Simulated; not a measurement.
# BeGa3: a listed cell, distorted in several ways

A set of self-consistent runs on BeGa3 under random distortions, further strains and shifts, distortions that keep the symmetry, other functionals, to map its energy surface near the listed cell.

Method: DFT PBE, scalar-relativistic, plane waves, PAW.

## Step 1: The starting structure

The structure is tetragonal, space group I4/mmm (No. 139). Conventional cell: a = 4.087 Å, b = 4.087 Å, c = 7.581 Å, α = 90.00°, β = 90.00°, γ = 90.00°. Be (site symmetry 4/mmm) is surrounded by 12 Ga at 2.79 to 2.89 Å. Ga (site symmetry -4m2) has 4 Be at 2.79 Å and 8 Ga at 2.79 to 2.89 Å as nearest neighbours. Around Ga (site symmetry 4/mmm) lie 8 Ga at 2.79 Å and 4 Be at 2.89 Å.

Structure file:

```
CELL_PARAMETERS angstrom
-2.04362 2.04362 3.79068
2.04362 -2.04362 3.79068
2.04362 2.04362 -3.79068
ATOMIC_POSITIONS crystal
Be 0.00000 0.00000 0.00000
Ga 0.75000 0.25000 0.50000
Ga 0.25000 0.75000 0.50000
Ga 0.50000 0.50000 0.00000
```

The structure comes from the Materials Project (structure only).

## Step 2: A distortion of lower symmetry

What differs from the listed cell: strain xx, yy, zz, yz, xz, xy = -5.3, +5.1, +2.4, +2.4, +0.0, +0.0 %; atoms moved by 0.10 Å root mean square, at most 0.14 Å.

The input, input.yaml:

```yaml
crystal:
  lattice:
    - [-1.935716864, 2.2369399, 3.9282025344]
    - [1.935716864, -2.0580953817, 3.8317845428]
    - [1.935716864, 2.0580953817, -3.8317845428]
  atoms:
    - { symbol: Be, position: [0.0, 0.0, 0.0] }
    - { symbol: Ga, position: [0.7885108611, 0.2553810938, 0.5331297673] }
    - { symbol: Ga, position: [0.2114891389, 0.7446189062, 0.4668702327] }
    - { symbol: Ga, position: [0.5, 0.5, 0.0] }
basis:
  ecutwfc: 420
kpoints:
  mp_grid: { grid: [12, 12, 12] }
hamiltonian:
  xc: pbe
scf:
  occupations: { method: gaussian, width: 0.1 }
output:
  forces: true
  stress: true
  eigenvalues: true
```

Log:

```text
Warning: RAYON_NUM_THREADS=1 ignored (pool sized by the plan → 1); use --threads N
Engine: dft, x86_64-unknown-linux-gnu
Pseudopotentials: kind: paw
Pseudopotential: Be, paw, valence charge 2, recommended cutoff 420 eV (normal), Be.paw
Pseudopotential: Ga, paw, valence charge 13, recommended cutoff 420 eV (normal), Ga.paw
Functional definition: PBE
  parameter kappa = 0.804
  parameter beta = 0.06672455060314922
  exchange = pbe_x(kappa = kappa, mu = beta*pi^2/3)
  correlation = pbe_c(beta = beta)
Crystal: 4 atoms, lattice volume = 64.483 Å³
Basis set: ecut = 420 eV, 1253 PW (Γ), exchange–correlation on 72×64×64 points (8 copies of the dense FFT grid, shifted against one another)
Bands: 25, of which v1, the nominal top of the filled ones, is band 21 counted from 1 (20 counted from 0)
Symmetry: 4 space group operations
Space group: C2/m (ITA 12), of the structure as read, at distance tolerance 4.0e-5 Å
k-points: 476 of 1728
Non-local potential: Be, projectors of the file, l = 0: 2, l = 1: 2, l = 2: 1
Non-local potential: Ga, projectors of the file, l = 0: 2, l = 1: 2, l = 2: 3, l = 3: 1
PAW form: soft (Blöchl's): semilocal exchange-correlation on the pseudo side does not see the compensation charge
PAW one-centre angular grid: Be, 110 points (default); XC on 64 Gauss nodes
PAW one-centre angular grid: Ga, 590 points (default); XC on 64 Gauss nodes
Initial density: superposition of atomic densities (neutral atoms: chi_scale 0, normalization atom), corrected by the library's trained network
Initial wavefunctions: pseudopotential atomic-orbital guess
Functional: x = pbe(κ = 0.804, μ = 0.2195149727645171), c = pbe(β = 0.06672455060314922)
SCF iter   1: F=—  HF=-11440.699529 eV  |F-HF|=—  |Δ(HF+E_count)|=         —  Δρ=1.54e-3  dr2=1.36e-3  ethr=1.77e-3  ⟨swp⟩=5.2  Hψ=49375  notcnv=0
preconditioner: auto → Kerker (q_TF=auto, 2.530 Å⁻¹)  [metal: Δε(μ)=0.005 eV  Ē_g=15.029 eV  σ=0.100 eV  W_gap=0.03  n_scr=14 (ndim 8)  ℏωp=29.6 eV  f_vac=0.000  D(μ)=1.37/eV (n_scr^D=10)]
SCF iter   2: F=—  HF=-11440.697898 eV  |F-HF|=—  |Δ(HF+E_count)|=   1.63e-3  Δρ=7.38e-4  dr2=3.59e-4  ethr=3.32e-6  ⟨swp⟩=2.0  Hψ=24209  notcnv=0
SCF iter   3: F=—  HF=-11440.697845 eV  |F-HF|=—  |Δ(HF+E_count)|=   5.30e-5  Δρ=5.03e-4  dr2=1.57e-4  ethr=8.76e-7  ⟨swp⟩=2.0  Hψ=18897  notcnv=0
SCF iter   4: F=—  HF=-11440.697866 eV  |F-HF|=—  |Δ(HF+E_count)|=   2.10e-5  Δρ=1.65e-4  dr2=2.03e-5  ethr=3.82e-7  ⟨swp⟩=2.0  Hψ=13309  notcnv=0
SCF iter   5: F=—  HF=-11440.697855 eV  |F-HF|=—  |Δ(HF+E_count)|=   1.14e-5  Δρ=3.33e-5  dr2=8.35e-7  ethr=4.96e-8  ⟨swp⟩=2.0  Hψ=21448  notcnv=0
SCF iter   6: F=—  HF=-11440.697855 eV  |F-HF|=—  |Δ(HF+E_count)|=   2.60e-7  Δρ=1.48e-5  dr2=1.37e-7  ethr=2.04e-9  ⟨swp⟩=3.0  Hψ=21641  notcnv=0
SCF iter   7: F=-11440.697855 eV  HF=-11440.697855 eV  |F-HF|=9.98e-8  |Δ(HF+E_count)|=   8.22e-9  Δρ=8.68e-6  dr2=4.83e-8  ethr=2.44e-10  ⟨swp⟩=4.9  Hψ=46625  notcnv=0
SCF 1 converged in 7 iterations: F = -11440.697855 eV  dr2 = 4.83e-8
SCF converged after 7 iterations
Free energy (F): -11440.697855 eV
Harris-Foulkes:  -11440.697855 eV  (|F-HF|=9.98e-8)
Internal energy: -11440.691000 eV  (E = F + TS)
E sigma→0 (E₀):  -11440.694427 eV
Entropy (-TS):   -0.006855 eV (-1.714 meV/atom)
Fermi energy:    9.706112 eV
--- Per-component energies (eV) ---
  E_band       = -99.580883
  E_kinetic    = 362.069124
  E_local      = -5689.928065  (includes V_loc(G=0)·N_el)
  E_nonlocal   = 1272.899124
  E_hartree    = 2685.924435
  E_xc         = -226.676554
  E_vxc        = -193.926559  (∫ρ·V_xc dr)
  E_paw        = -6018.509622  (= ΣΔE_a)
  E_vpaw       = -1222.529056  (= ΣTr[D̂ρ^β])
  E_aug_tail   = -0.000354  (compensation charges beyond the density's cutoff)
  E_ewald      = -3826.469087
  E_smearing   = -0.006855  (= −TS)
  E_closure    = -0.000000  (closes the sum)
  Σ components = -11440.697855   (vs F -11440.697855, Δ=0.00e0)
--- Forces (eV/Å), atoms counted from 1 ---
  atom   1  Be    -0.00000000     0.00000000     0.00000000
  atom   2  Ga     0.00000000    -0.53885124     0.16226424
  atom   3  Ga    -0.00000000     0.53885124    -0.16226424
  atom   4  Ga     0.00000000     0.00000000     0.00000000
  max |Σ_I F_I| component: 5.52e-30 eV/Å
--- Stress (GPa, compression-positive) ---
       -0.806415       0.000000       0.000000
        0.000000      -0.143450       1.515562
        0.000000       1.515562      -0.744202
  P = ⅓ Tr σ = -0.5647 GPa (-5.647 kbar)
--- Band table (eV; the first three rows and the last of 476) ---
  k-point 0: bands = ["-5.4644", "-5.4050", "-5.3633", "-5.3478", "-5.3102", "-5.2760", "-5.2596", "-5.2467", "-5.1601", "-5.1257", "-5.0791", "-5.0769", "-5.0282", "-5.0015", "-4.9612", "-1.6883", "7.4566", "8.0585", "8.2949", "9.4626", "9.5198", "10.1871", "10.4449", "10.4730", "11.5518"]
  k-point 1: bands = ["-5.4545", "-5.3963", "-5.3695", "-5.3395", "-5.3069", "-5.2824", "-5.2648", "-5.2230", "-5.1588", "-5.1279", "-5.0864", "-5.0796", "-5.0365", "-5.0097", "-4.9697", "-1.5655", "7.1007", "7.6189", "8.3658", "8.8720", "9.2265", "9.9283", "10.5250", "11.2490", "12.7519"]
  k-point 2: bands = ["-5.4320", "-5.3759", "-5.3692", "-5.3334", "-5.2985", "-5.2904", "-5.2603", "-5.1797", "-5.1630", "-5.1351", "-5.1005", "-5.0874", "-5.0631", "-5.0319", "-4.9846", "-1.1954", "6.2307", "7.2857", "7.8321", "8.1264", "8.3782", "10.1148", "11.0897", "11.9499", "12.8754"]
  k-point 475: bands = ["-5.4811", "-5.4616", "-5.4307", "-5.4307", "-5.3300", "-5.2768", "-5.1918", "-5.1365", "-5.1302", "-5.1241", "-5.0713", "-5.0328", "-5.0028", "-5.0014", "-4.9544", "0.3298", "1.3004", "6.3751", "6.9737", "7.5820", "9.7213", "13.9376", "15.3844", "16.0711", "16.5500"]
```

Run time: 15 s. Hardware: 1 thread of an x86-64 CPU, shared host; peak memory 0.82 GiB.

## Step 3: A distortion that keeps the symmetry

What differs from the listed cell: strain xx, yy, zz, yz, xz, xy = +1.0, +1.0, +2.5, +0.0, +0.0, +0.0 %.

The input, input.yaml:

```yaml
crystal:
  lattice:
    - [-2.0630956986, 2.0630956986, 3.883670503]
    - [2.0630956986, -2.0630956986, 3.883670503]
    - [2.0630956986, 2.0630956986, -3.883670503]
  atoms:
    - { symbol: Be, position: [0.0, 0.0, 0.0] }
    - { symbol: Ga, position: [0.75, 0.25, 0.5] }
    - { symbol: Ga, position: [0.25, 0.75, 0.5] }
    - { symbol: Ga, position: [0.5, 0.5, 0.0] }
basis:
  ecutwfc: 420
kpoints:
  mp_grid: { grid: [14, 14, 14] }
hamiltonian:
  xc: pbe
scf:
  occupations: { method: gaussian, width: 0.1 }
output:
  forces: true
  stress: true
  eigenvalues: true
  populations: true
```

Log:

```text
Warning: RAYON_NUM_THREADS=1 ignored (pool sized by the plan → 1); use --threads N
[... 9 set-up lines as earlier in the session ...]
Crystal: 4 atoms, lattice volume = 66.121 Å³
Basis set: ecut = 420 eV, 1273 PW (Γ), exchange–correlation on 72×72×72 points (8 copies of the dense FFT grid, shifted against one another)
Bands: 25, of which v1, the nominal top of the filled ones, is band 21 counted from 1 (20 counted from 0)
Symmetry: 16 space group operations
Space group: I4/mmm (ITA 139), of the structure as read, at distance tolerance 4.0e-5 Å
k-points: 244 of 2744
[... 8 set-up lines as earlier in the session ...]
SCF iter   1: F=—  HF=-11440.709231 eV  |F-HF|=—  |Δ(HF+E_count)|=         —  Δρ=1.57e-3  dr2=1.51e-3  ethr=1.77e-3  ⟨swp⟩=5.2  Hψ=25318  notcnv=0
preconditioner: auto → Kerker (q_TF=auto, 2.519 Å⁻¹)  [metal: Δε(μ)=0.022 eV  Ē_g=14.947 eV  σ=0.100 eV  W_gap=0.12  n_scr=14 (ndim 8)  ℏωp=29.2 eV  f_vac=0.000  D(μ)=1.43/eV (n_scr^D=10)]
SCF iter   2: F=—  HF=-11440.707745 eV  |F-HF|=—  |Δ(HF+E_count)|=   1.49e-3  Δρ=7.34e-4  dr2=4.21e-4  ethr=3.69e-6  ⟨swp⟩=2.0  Hψ=12038  notcnv=0
SCF iter   3: F=—  HF=-11440.707657 eV  |F-HF|=—  |Δ(HF+E_count)|=   8.78e-5  Δρ=5.22e-4  dr2=2.21e-4  ethr=1.03e-6  ⟨swp⟩=2.0  Hψ=9677  notcnv=0
SCF iter   4: F=—  HF=-11440.707660 eV  |F-HF|=—  |Δ(HF+E_count)|=   3.24e-6  Δρ=2.79e-4  dr2=6.67e-5  ethr=5.38e-7  ⟨swp⟩=1.4  Hψ=6141  notcnv=0
SCF iter   5: F=—  HF=-11440.707663 eV  |F-HF|=—  |Δ(HF+E_count)|=   2.52e-6  Δρ=1.12e-4  dr2=9.47e-6  ethr=1.63e-7  ⟨swp⟩=2.0  Hψ=7093  notcnv=0
SCF iter   6: F=—  HF=-11440.707661 eV  |F-HF|=—  |Δ(HF+E_count)|=   2.31e-6  Δρ=4.40e-5  dr2=1.54e-6  ethr=2.31e-8  ⟨swp⟩=2.8  Hψ=11049  notcnv=0
SCF iter   7: F=—  HF=-11440.707660 eV  |F-HF|=—  |Δ(HF+E_count)|=   5.96e-7  Δρ=1.81e-5  dr2=2.85e-7  ethr=3.76e-9  ⟨swp⟩=2.0  Hψ=10774  notcnv=0
SCF iter   8: F=-11440.707660 eV  HF=-11440.707660 eV  |F-HF|=2.58e-8  |Δ(HF+E_count)|=   1.45e-7  Δρ=3.86e-6  dr2=2.02e-8  ethr=2.44e-10  ⟨swp⟩=4.9  Hψ=23934  notcnv=0
the search or the solves at the SCF's close seem to have found levels that the self-consistency loop had missed (the run counts 1). By its estimate they hold under 1e-12 electrons; where the run keeps them, the occupations were computed again with them
SCF 1 converged in 8 iterations: F = -11440.707660 eV  dr2 = 2.02e-8
SCF converged after 8 iterations
Free energy (F): -11440.707660 eV
Harris-Foulkes:  -11440.707660 eV  (|F-HF|=2.58e-8)
Internal energy: -11440.700496 eV  (E = F + TS)
E sigma→0 (E₀):  -11440.704078 eV
Entropy (-TS):   -0.007163 eV (-1.791 meV/atom)
Fermi energy:    9.372057 eV
--- Per-component energies (eV) ---
  E_band       = -110.046452
  E_kinetic    = 360.503985
  E_local      = -5724.806931  (includes V_loc(G=0)·N_el)
  E_nonlocal   = 1272.810578
  E_hartree    = 2698.418605
  E_xc         = -226.017134
  E_vxc        = -192.995598  (∫ρ·V_xc dr)
  E_paw        = -6018.383893  (= ΣΔE_a)
  E_vpaw       = -1222.385192  (= ΣTr[D̂ρ^β])
  E_aug_tail   = -0.000381  (compensation charges beyond the density's cutoff)
  E_ewald      = -3803.225327
  E_smearing   = -0.007163  (= −TS)
  E_closure    = 0.000000  (closes the sum)
  Σ components = -11440.707660   (vs F -11440.707660, Δ=0.00e0)
--- Forces (eV/Å), atoms counted from 1 ---
  atom   1  Be    -0.00000000    -0.00000000    -0.00000000
  atom   2  Ga     0.00000000    -0.00000000     0.00000000
  atom   3  Ga    -0.00000000    -0.00000000    -0.00000000
  atom   4  Ga     0.00000000    -0.00000000     0.00000000
  max |Σ_I F_I| component: 3.47e-18 eV/Å
--- Stress (GPa, compression-positive) ---
       -2.926859       0.000000       0.000000
        0.000000      -2.926859      -0.000000
        0.000000       0.000000      -1.158390
  P = ⅓ Tr σ = -2.3374 GPa (-23.374 kbar)
--- Band table (eV; the first three rows and the last of 244) ---
  k-point 0: bands = ["-5.6964", "-5.6576", "-5.6004", "-5.6003", "-5.6003", "-5.5254", "-5.5204", "-5.5204", "-5.4337", "-5.3941", "-5.3538", "-5.3352", "-5.3102", "-5.3102", "-5.2575", "-1.7827", "7.4521", "8.4517", "8.4575", "9.2210", "9.2210", "9.4800", "9.4800", "10.7379", "10.8629"]
  k-point 1: bands = ["-5.6887", "-5.6515", "-5.6165", "-5.5992", "-5.5761", "-5.5421", "-5.5260", "-5.4959", "-5.4308", "-5.3945", "-5.3576", "-5.3396", "-5.3177", "-5.3153", "-5.2646", "-1.6947", "7.5453", "7.6101", "8.1402", "8.5775", "8.7936", "9.5501", "10.2540", "11.4103", "11.5439"]
  k-point 2: bands = ["-5.6713", "-5.6309", "-5.6253", "-5.5964", "-5.5539", "-5.5449", "-5.5397", "-5.4628", "-5.4244", "-5.3955", "-5.3715", "-5.3512", "-5.3379", "-5.3333", "-5.2770", "-1.4299", "6.6626", "7.5223", "7.5382", "7.8377", "7.9442", "9.7351", "11.2838", "11.7705", "12.5056"]
  k-point 243: bands = ["-5.7108", "-5.7108", "-5.7080", "-5.6548", "-5.6049", "-5.5183", "-5.4734", "-5.4058", "-5.4029", "-5.4029", "-5.3558", "-5.2896", "-5.2873", "-5.2873", "-5.2577", "0.2872", "1.1538", "6.6163", "6.6163", "7.1176", "8.6549", "14.5706", "15.2837", "15.2837", "15.4436"]
--- Löwdin populations: 4 sites ---
  site symbol       q [e]
     0     Be      0.6385
     1     Ga     13.3640
     2     Ga     13.3640
     3     Ga     13.3072
  spilling = 0.007957 (of n_electrons = 41.000000)
```

Run time: 11 s. Hardware: 1 thread of an x86-64 CPU, shared host; peak memory 0.6 GiB.

Per atom:

| atom | Löwdin electrons |
| --- | --- |
| Be1 | 0.64 |
| Ga2 | 13.36 |
| Ga3 | 13.36 |
| Ga4 | 13.31 |

The Löwdin counts miss 0.33 of the 41 electrons, which the atomic orbitals do not span, so they are no charges.

## Step 4: A distortion that keeps the symmetry

The change: strain xx, yy, zz, yz, xz, xy = -0.2, -0.2, -9.2, +0.0, +0.0, +0.0 %.

The input, input.yaml:

```yaml
crystal:
  lattice:
    - [-2.0396962496, 2.0396962496, 3.4422452348]
    - [2.0396962496, -2.0396962496, 3.4422452348]
    - [2.0396962496, 2.0396962496, -3.4422452348]
  atoms:
    - { symbol: Be, position: [0.0, 0.0, 0.0] }
    - { symbol: Ga, position: [0.75, 0.25, 0.5] }
    - { symbol: Ga, position: [0.25, 0.75, 0.5] }
    - { symbol: Ga, position: [0.5, 0.5, 0.0] }
basis:
  ecutwfc: 420
kpoints:
  mp_grid: { grid: [12, 12, 12] }
hamiltonian:
  xc: pbe
scf:
  occupations: { method: gaussian, width: 0.1 }
output:
  forces: true
  stress: true
  eigenvalues: true
```

Log:

```text
Warning: RAYON_NUM_THREADS=1 ignored (pool sized by the plan → 1); use --threads N
[... 9 set-up lines as earlier in the session ...]
Crystal: 4 atoms, lattice volume = 57.284 Å³
Basis set: ecut = 420 eV, 1143 PW (Γ), exchange–correlation on 64×64×64 points (8 copies of the dense FFT grid, shifted against one another)
Bands: 25, of which v1, the nominal top of the filled ones, is band 21 counted from 1 (20 counted from 0)
[... 1 set-up line as earlier in the session ...]
Space group: I4/mmm (ITA 139), of the structure as read, at distance tolerance 3.9e-5 Å
k-points: 163 of 1728
[... 8 set-up lines as earlier in the session ...]
SCF iter   1: F=—  HF=-11440.427038 eV  |F-HF|=—  |Δ(HF+E_count)|=         —  Δρ=1.55e-3  dr2=1.61e-3  ethr=1.77e-3  ⟨swp⟩=5.2  Hψ=16932  notcnv=0
preconditioner: auto → Kerker (q_TF=auto, 2.580 Å⁻¹)  [metal: Δε(μ)=0.004 eV  Ē_g=15.499 eV  σ=0.100 eV  W_gap=0.02  n_scr=14 (ndim 8)  ℏωp=31.4 eV  f_vac=0.000  D(μ)=1.57/eV (n_scr^D=14)]
SCF iter   2: F=—  HF=-11440.424936 eV  |F-HF|=—  |Δ(HF+E_count)|=   2.10e-3  Δρ=8.02e-4  dr2=2.84e-4  ethr=3.92e-6  ⟨swp⟩=2.0  Hψ=8326  notcnv=0
SCF iter   3: F=—  HF=-11440.424891 eV  |F-HF|=—  |Δ(HF+E_count)|=   4.43e-5  Δρ=5.03e-4  dr2=1.50e-4  ethr=6.92e-7  ⟨swp⟩=2.0  Hψ=6477  notcnv=0
SCF iter   4: F=—  HF=-11440.424898 eV  |F-HF|=—  |Δ(HF+E_count)|=   6.95e-6  Δρ=2.59e-4  dr2=4.87e-5  ethr=3.66e-7  ⟨swp⟩=1.1  Hψ=4048  notcnv=0
SCF iter   5: F=—  HF=-11440.424889 eV  |F-HF|=—  |Δ(HF+E_count)|=   8.74e-6  Δρ=8.91e-5  dr2=6.89e-6  ethr=1.19e-7  ⟨swp⟩=2.0  Hψ=4604  notcnv=0
SCF iter   6: F=—  HF=-11440.424888 eV  |F-HF|=—  |Δ(HF+E_count)|=   1.49e-6  Δρ=4.88e-5  dr2=1.97e-6  ethr=1.68e-8  ⟨swp⟩=2.3  Hψ=7386  notcnv=0
SCF iter   7: F=—  HF=-11440.424887 eV  |F-HF|=—  |Δ(HF+E_count)|=   6.65e-7  Δρ=1.72e-5  dr2=2.20e-7  ethr=4.82e-9  ⟨swp⟩=2.0  Hψ=7275  notcnv=0
SCF iter   8: F=-11440.424887 eV  HF=-11440.424887 eV  |F-HF|=8.31e-9  |Δ(HF+E_count)|=   8.44e-8  Δρ=2.51e-6  dr2=7.29e-9  ethr=2.44e-10  ⟨swp⟩=5.0  Hψ=15964  notcnv=0
the search or the solves at the SCF's close seem to have found levels that the self-consistency loop had missed (the run counts 2). By its estimate they hold under 1e-12 electrons; where the run keeps them, the occupations were computed again with them
SCF 1 converged in 8 iterations: F = -11440.424887 eV  dr2 = 7.29e-9
SCF converged after 8 iterations
Free energy (F): -11440.424887 eV
Harris-Foulkes:  -11440.424887 eV  (|F-HF|=8.31e-9)
Internal energy: -11440.417016 eV  (E = F + TS)
E sigma→0 (E₀):  -11440.420951 eV
Entropy (-TS):   -0.007872 eV (-1.968 meV/atom)
Fermi energy:    11.363455 eV
--- Per-component energies (eV) ---
  E_band       = -38.722207
  E_kinetic    = 367.804295
  E_local      = -5424.256700  (includes V_loc(G=0)·N_el)
  E_nonlocal   = 1273.019862
  E_hartree    = 2581.767555
  E_xc         = -229.773256
  E_vxc        = -198.073470  (∫ρ·V_xc dr)
  E_paw        = -6017.639432  (= ΣΔE_a)
  E_vpaw       = -1220.745670  (= ΣTr[D̂ρ^β])
  E_aug_tail   = -0.000357  (compensation charges beyond the density's cutoff)
  E_ewald      = -3991.338982
  E_smearing   = -0.007872  (= −TS)
  E_closure    = -0.000000  (closes the sum)
  Σ components = -11440.424887   (vs F -11440.424887, Δ=0.00e0)
--- Forces (eV/Å), atoms counted from 1 ---
  atom   1  Be    -0.00000000     0.00000000     0.00000000
  atom   2  Ga     0.00000000     0.00000000     0.00000000
  atom   3  Ga     0.00000000     0.00000000     0.00000000
  atom   4  Ga    -0.00000000     0.00000000     0.00000000
  max |Σ_I F_I| component: 3.47e-18 eV/Å
--- Stress (GPa, compression-positive) ---
        6.983214      -0.000000       0.000000
       -0.000000       6.983214       0.000000
        0.000000      -0.000000      14.708699
  P = ⅓ Tr σ = 9.5584 GPa (95.584 kbar)
--- Band table (eV; the first three rows and the last of 163) ---
  k-point 0: bands = ["-3.9534", "-3.9507", "-3.8897", "-3.8897", "-3.8083", "-3.7961", "-3.7242", "-3.7242", "-3.5882", "-3.5219", "-3.4727", "-3.4555", "-3.4319", "-3.4319", "-3.3840", "-0.9558", "10.4315", "10.7376", "11.0217", "11.0217", "11.2499", "11.2499", "11.7759", "12.1301", "12.1703"]
  k-point 1: bands = ["-3.9452", "-3.9378", "-3.9009", "-3.8880", "-3.8232", "-3.7703", "-3.7327", "-3.6955", "-3.5833", "-3.5253", "-3.4785", "-3.4627", "-3.4451", "-3.4436", "-3.3900", "-0.8322", "9.5118", "9.9873", "10.1870", "10.4097", "10.6186", "12.5167", "12.6623", "13.3420", "13.4520"]
  k-point 2: bands = ["-3.9257", "-3.9160", "-3.9023", "-3.8846", "-3.8434", "-3.7492", "-3.7165", "-3.6388", "-3.5762", "-3.5337", "-3.5085", "-3.4804", "-3.4733", "-3.4709", "-3.4015", "-0.4592", "8.4255", "8.8193", "8.9943", "9.4592", "11.0396", "11.7625", "13.8437", "14.3999", "15.1787"]
  k-point 162: bands = ["-4.0094", "-4.0094", "-3.9859", "-3.9053", "-3.8270", "-3.7047", "-3.6772", "-3.5784", "-3.5729", "-3.5729", "-3.5009", "-3.4339", "-3.3940", "-3.3940", "-3.3848", "1.8618", "2.6201", "7.5609", "7.5609", "8.4689", "10.0463", "17.5242", "18.1296", "18.1296", "18.8023"]
```

Run time: 6.4 s. Hardware: 1 thread of an x86-64 CPU, shared host; peak memory 0.5 GiB.

[end of part 1 of 2]
